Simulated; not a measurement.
Program: an electronic-structure code.

input.yaml

```yaml
crystal:
  lattice:
    - [6.646714, 0.0, 0.0]
    - [0.0, 6.646714, 0.0]
    - [0.0, 0.0, 4.17298]
  atoms:
    - { symbol: Li, position: [0.86843265, 0.32492101, 0.48692249] }
    - { symbol: Li, position: [0.27710937, 0.13519854, 0.44644477] }
    - { symbol: Li, position: [0.164968, 0.43521493, 0.92754638] }
    - { symbol: Li, position: [0.53238592, 0.20102491, 0.96376605] }
    - { symbol: W, position: [0.01200292, -0.00946921, 0.96843145] }
    - { symbol: O, position: [0.37130983, 0.72302025, 0.52215782] }
    - { symbol: O, position: [0.26785976, 0.0937456, 0.01449073] }
    - { symbol: O, position: [0.21862225, 0.42634602, 0.45440101] }
    - { symbol: O, position: [0.04605312, 0.72099755, 0.04478395] }
    - { symbol: O, position: [-0.05854018, 0.02245548, 0.4333818] }
    - { symbol: Li, position: [0.36896333, 0.77915254, 0.974735] }
    - { symbol: Li, position: [0.79127543, 0.57704518, 0.9817924] }
    - { symbol: Li, position: [0.6856856, 0.8819225, 0.51780134] }
    - { symbol: Li, position: [0.10830327, 0.66636771, 0.53770012] }
    - { symbol: W, position: [0.50007757, 0.46877439, 0.40739472] }
    - { symbol: O, position: [0.92766874, 0.29182794, -0.09212168] }
    - { symbol: O, position: [0.76503585, 0.56980815, 0.51167799] }
    - { symbol: O, position: [0.73477182, 0.89345896, -0.06647157] }
    - { symbol: O, position: [0.55743368, 0.20432384, 0.51104175] }
    - { symbol: O, position: [0.53995403, 0.5148582, -0.06603628] }
basis:
  ecutwfc: 420.0
kpoints:
  mp_grid: { grid: [2, 2, 3] }
hamiltonian:
  xc: pbesol
scf:
  occupations: { method: fermi_dirac, width: 0.17 }
  lower_state_search: "off"
  max_iter: 74
md:
  timestep: 1
  n_steps: 25
  ensemble: nvt_nose_hoover
  temperature: 1200.0
  initial_velocities: maxwell_boltzmann
  seed: 859044
  nose_hoover: { tau: 200.0, chain_length: 5 }
  masses: [{ species: Li, mass: 0.0 }]
```

Launched with:

```bash
$ dft run input.yaml --threads 1 --pin off --max-ram 3072MiB --backend cpu --events-out ev --progress --plain --runs-dir out
```

Q: What happens when this is run?

A: The program refused the input.

```
Error: invalid value for `md.masses[].mass`: must be finite and > 0; got 0 u
```

Run time: the PBEsol dynamics run behind this (20 atoms in its input) lasted 0.02 s of wall time on one thread of Arm Neoverse V2. The host was shared with other jobs. The program was a development build.
